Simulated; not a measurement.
**GeAsH₃ (triplet): correlated methods under varied settings at a displaced geometry (v1)**

Aim: run GeAsH₃ (triplet) at one geometry under a spread of methods and options, and see what each costs and gives.

Program: an electronic-structure code, Gaussian basis. Level of theory: the settings change from run to run. These are calculated values, not measurements.

22 further runs of the same task are left out: 9 that didn't finish, 13 set aside as unsound or not needed. Runs told in other sessions of the task aren't counted.

## (1) What is computed

The geometry is a PBE0/def2-TZVP stationary point (not a proven minimum) with its atoms shifted at random (size 0.040 Å). No spin-orbit coupling is included. The filled d shell of Ge, As may be among the frozen orbitals whatever the setting's name suggests.

5 atoms, charge 0, spin multiplicity 3.

Atoms are counted from 1 here; the program's logs count them from 0.

Bond lengths: Ge1–As2 2.434 Å, Ge1–H3 1.517 Å, Ge1–H4 1.489 Å, As2–H5 1.525 Å. Angles: As2–Ge1–H3 108.2°, As2–Ge1–H4 109.9°, H3–Ge1–H4 105.1°, Ge1–As2–H5 96.7°.

## (2) NEVPT2(2,6)/6-31G

Input file in.yaml:

```yaml
crystal:
  periodic: [false, false, false]
  atoms:
    - {symbol: Ge, position_ang: [0.001128, -0.048698, 1.220709]}
    - {symbol: As, position_ang: [0.000295, 0.047918, -1.210917]}
    - {symbol: H, position_ang: [-1.196298, 0.733213, 1.726681]}
    - {symbol: H, position_ang: [1.190039, 0.670397, 1.756484]}
    - {symbol: H, position_ang: [-0.096903, -1.455854, -1.447791]}
basis:
  gaussian: {orbitals: 6-31G}
magnetization: {spin_polarized: false, initial_magnetization: 2}
correlation: {method: sc_nevpt2, electrons: outside_noble_gas, active_space: {window: {electrons: 2, orbitals: 6}, states: [{multiplicity: 3, weights: [1, 1]}], root: 0}}
scf: {lower_state_search: full}
```

Command:

```
dft run in.yaml --threads 1 --pin off --events-out ev --progress --plain --max-ram 2393MiB
```

The program printed:

```text
Functional definition: HF
  name "HF"
  cite "Fock, Z. Phys. 61, 126 (1930) doi:10.1007/BF01340294"
  parent pbe
  exchange = exact_x
  correlation = 0
1074 factors; integrals over basis functions are off by at most 8.7e-8 eV
mean field evaluation 1: about -117295.6571 eV, gradient 9.0e0 eV
mean field evaluation 2: about -117295.7076 eV, gradient 9.1e0 eV
mean field evaluation 4: about -117296.4261 eV, gradient 1.5e0 eV
mean field evaluation 8: about -117296.4365 eV, gradient 3.3e-3 eV
mean field evaluation 16: about -117241.0701 eV, gradient 1.0e2 eV
mean field evaluation 32: about -117296.4178 eV, gradient 1.4e0 eV
mean field evaluation 64: about -117296.4365 eV, gradient 1.5e-4 eV
mean field -117296.43645236 eV, -4310.5645332439 hartree, gradient 2.0e-6 eV, S^2 2.000000; 5 other end points of the search recorded, 0 dependent functions left out
reference -117296.43645236 eV, -4310.5645332439 hartree; 35, 33 occupied and 29, 31 virtual orbitals, 1074 factors
state -117296.32913226 eV, -4310.5605893031 hartree
state -117291.33515543 eV, -4310.3770640398 hartree
state -117296.32913226 eV, -4310.5605893031 hartree; corrected -117298.86774560 eV, -4310.6538816226 hartree
state -117291.33515543 eV, -4310.3770640398 hartree; corrected -117294.03818007 eV, -4310.4763983631 hartree
Total energy: -117298.86774560 eV, -4310.6538816226 hartree
```

Run time: 22 s. Hardware: 1 thread of Arm Neoverse V2, shared host; peak memory 0.27 GiB.

From the report: 36 determinants; active occupations (of the averaged states) 1.00, 0.50, 0.50, 0.00, 0.00, 0.00.

## (3) CCSD(T) on ROHF/cc-pVDZ

Input file in.yaml:

```yaml
crystal:
  periodic: [false, false, false]
  atoms:
    - {symbol: Ge, position_ang: [0.001128, -0.048698, 1.220709]}
    - {symbol: As, position_ang: [0.000295, 0.047918, -1.210917]}
    - {symbol: H, position_ang: [-1.196298, 0.733213, 1.726681]}
    - {symbol: H, position_ang: [1.190039, 0.670397, 1.756484]}
    - {symbol: H, position_ang: [-0.096903, -1.455854, -1.447791]}
basis:
  gaussian: {orbitals: cc-pVDZ}
magnetization: {spin_polarized: false, initial_magnetization: 2}
hamiltonian: {pseudopotentials: {relativity: scalar}}
correlation: {method: ccsd_t, electrons: outside_noble_gas}
scf: {omitted_lower_state_checks: [cluster_reference]}
```

Same command.

The program printed (excerpt; [...] marks lines left out):

```text
Functional definition: HF
  name "HF"
  cite "Fock, Z. Phys. 61, 126 (1930) doi:10.1007/BF01340294"
  parent pbe
[...]
788 factors; integrals over basis functions are off by at most 1.3e-3 eV
[...]
mean field -118307.71747080 eV, -4347.7284252008 hartree, gradient 2.3e-6 eV, S^2 2.000000; 0 other end points of the search recorded, 0 dependent functions left out
28 core orbitals not correlated: weight in the atoms' cores, before any rotation towards them, 0.999 or more for the frozen orbitals, at most 0.000 for the correlated occupied ones
reference -118307.71747080 eV, -4347.7284252008 hartree; 7, 5 occupied and 34, 36 virtual orbitals, 788 factors
second order -4.71182667 eV of doubles, -0.08601177 eV of singles
cycle   1  -5.54713877 eV  change   -7.5e-1 eV  update   7.1e-2
[...]
cycle  11  -5.83746167 eV  change   -1.4e-7 eV  update   9.9e-6
perturbative correction -0.15862662 eV, -0.0058294208 hartree
Total energy: -118313.71355910 eV, -4347.9487773813 hartree
Relativity: scalar
Checks for a lower state left out: cluster_reference
```

Run time: 2.6 s. Hardware: 1 thread of Arm Neoverse V2, shared host.

From the report: correlation -5.9961 eV; T1 0.022; largest double amplitude 0.06.

## (4) CCSD on UHF/def2-mTZVP

Input file in.yaml:

```yaml
crystal:
  periodic: [false, false, false]
  atoms:
    - {symbol: Ge, position_ang: [0.001128, -0.048698, 1.220709]}
    - {symbol: As, position_ang: [0.000295, 0.047918, -1.210917]}
    - {symbol: H, position_ang: [-1.196298, 0.733213, 1.726681]}
    - {symbol: H, position_ang: [1.190039, 0.670397, 1.756484]}
    - {symbol: H, position_ang: [-0.096903, -1.455854, -1.447791]}
basis:
  gaussian: {orbitals: def2-mTZVP, fitting: {mean_field: def2-universal-jkfit}}
magnetization: {spin_polarized: true, initial_magnetization: 2}
correlation: {method: ccsd, electrons: outside_noble_gas, diis_vectors: 2}
```

Launched as before.

The program printed (excerpt; [...] marks lines left out):

```text
Functional definition: HF
  name "HF"
  cite "Fock, Z. Phys. 61, 126 (1930) doi:10.1007/BF01340294"
  parent pbe
[...]
586 factors; integrals over basis functions are off by at most 6.3e-1 eV
[...]
mean field -117315.50412983 eV, -4311.2652574665 hartree, gradient 2.0e-6 eV, S^2 2.018022; 1 other end points of the search recorded, 0 dependent functions left out
determinant -117315.50412983 eV, -4311.2652574665 hartree, with singles and doubles -117320.71650439 eV, -4311.4568086984 hartree
determinant -117313.04188080 eV, -4311.1747714837 hartree, with singles and doubles -117318.22740771 eV, -4311.3653360827 hartree
28 core orbitals not correlated: weight in the atoms' cores, before any rotation towards them, 0.999 or more for the frozen orbitals, at most 0.000 for the correlated occupied ones
reference -117315.50412983 eV, -4311.2652574665 hartree; 7, 5 occupied and 46, 48 virtual orbitals, 586 factors
second order -4.22984782 eV of doubles, -0.00000000 eV of singles
cycle   1  -5.19203096 eV  change   -2.2e-1 eV  update   1.6e-2
[...]
cycle  10  -5.20667971 eV  change    2.1e-6 eV  update   7.2e-6
Total energy: -117320.71080954 eV, -4311.4565994166 hartree
```

It took 7 s on 1 thread of Arm Neoverse V2, shared host.

From the report: ⟨S²⟩ of the determinant 2.018 (pure triplet: 2.00); correlation -5.2067 eV; T1 0.018; largest double amplitude 0.05.

## (5) CCSDT on UHF/6-31G

in.yaml, as its differences from that of step 4:

```diff
@@ -9,4 +9,5 @@
 basis:
-  gaussian: {orbitals: def2-mTZVP, fitting: {mean_field: def2-universal-jkfit}}
+  gaussian: {orbitals: 6-31G}
 magnetization: {spin_polarized: true, initial_magnetization: 2}
-correlation: {method: ccsd, electrons: outside_noble_gas, diis_vectors: 2}
+correlation: {method: ccsdt, electrons: outside_noble_gas, diis_vectors: 12}
+output: {forces: true}
```

Same command.

The program printed (excerpt; [...] marks lines left out):

```text
Functional definition: HF
  name "HF"
  cite "Fock, Z. Phys. 61, 126 (1930) doi:10.1007/BF01340294"
  parent pbe
[...]
1074 factors; integrals over basis functions are off by at most 8.7e-8 eV
[...]
mean field -117296.50532778 eV, -4310.5670643689 hartree, gradient 4.8e-6 eV, S^2 2.012280; 1 other end points of the search recorded, 0 dependent functions left out
determinant -117296.50532778 eV, -4310.5670643689 hartree, with singles and doubles -117299.61436434 eV, -4310.6813193553 hartree
determinant -117294.13034353 eV, -4310.4797853077 hartree, with singles and doubles -117297.14941577 eV, -4310.5907341662 hartree
28 core orbitals not correlated: weight in the atoms' cores, before any rotation towards them, 0.998 or more for the frozen orbitals, at most 0.001 for the correlated occupied ones
reference -117296.50532778 eV, -4310.5670643689 hartree; 7, 5 occupied and 29, 31 virtual orbitals, 1074 factors
second order -2.35342016 eV of doubles, -0.00000000 eV of singles
cycle   1  -2.86277329 eV  change   -5.1e-1 eV  update   7.0e-2
[...]
cycle  15  -3.20720758 eV  change    4.1e-7 eV  update   8.3e-7
[...]
Total energy: -117299.71253536 eV, -4310.6849270736 hartree
Atom 0 at     0.001128    -0.048698     1.220709 Å, force    -0.445486    -0.952687    -0.140296 eV/Å
Atom 1 at     0.000295     0.047918    -1.210917 Å, force     0.041209     0.462819    -0.622472 eV/Å
Atom 2 at    -1.196298     0.733213     1.726681 Å, force    -0.820643     0.397053     0.354184 eV/Å
Atom 3 at     1.190039     0.670397     1.756484 Å, force     1.250953     0.608749     0.534537 eV/Å
Atom 4 at    -0.096903    -1.455854    -1.447791 Å, force    -0.026034    -0.515935    -0.125953 eV/Å
Dipole moment:     0.006088    -0.129759     0.065568 e Å
```

Run time: 91 s. Hardware: 1 thread of Arm Neoverse V2, shared host; peak memory 1.3 GiB.

From the report: ⟨S²⟩ of the determinant 2.012 (pure triplet: 2.00); correlation -3.2072 eV; T1 0.015; largest double amplitude 0.07.

## (6) All runs side by side

```
                                        level         correlated  functions   energy (eV)   time
NEVPT2(2,6)/6-31G (lowest root of an average)  outside noble gas         64  -117298.8677   22 s
     CCSD(T) on ROHF/cc-pVDZ (relativity set)  outside noble gas         69  -118313.7136  2.6 s
                       CCSD on UHF/def2-mTZVP  outside noble gas         81  -117320.7108    7 s
                           CCSDT on UHF/6-31G  outside noble gas         64  -117299.7125   91 s
```

## (7) Outcome

```
quantity                                            value
    runs                                                4
quickest  CCSD(T) on ROHF/cc-pVDZ (relativity set), 2.6 s
 slowest                         CCSDT on UHF/6-31G, 91 s
```

**Reading.** CCSDT on UHF/6-31G took 35 times as long as CCSD(T) on ROHF/cc-pVDZ (relativity set); the jobs differ in more than the method.
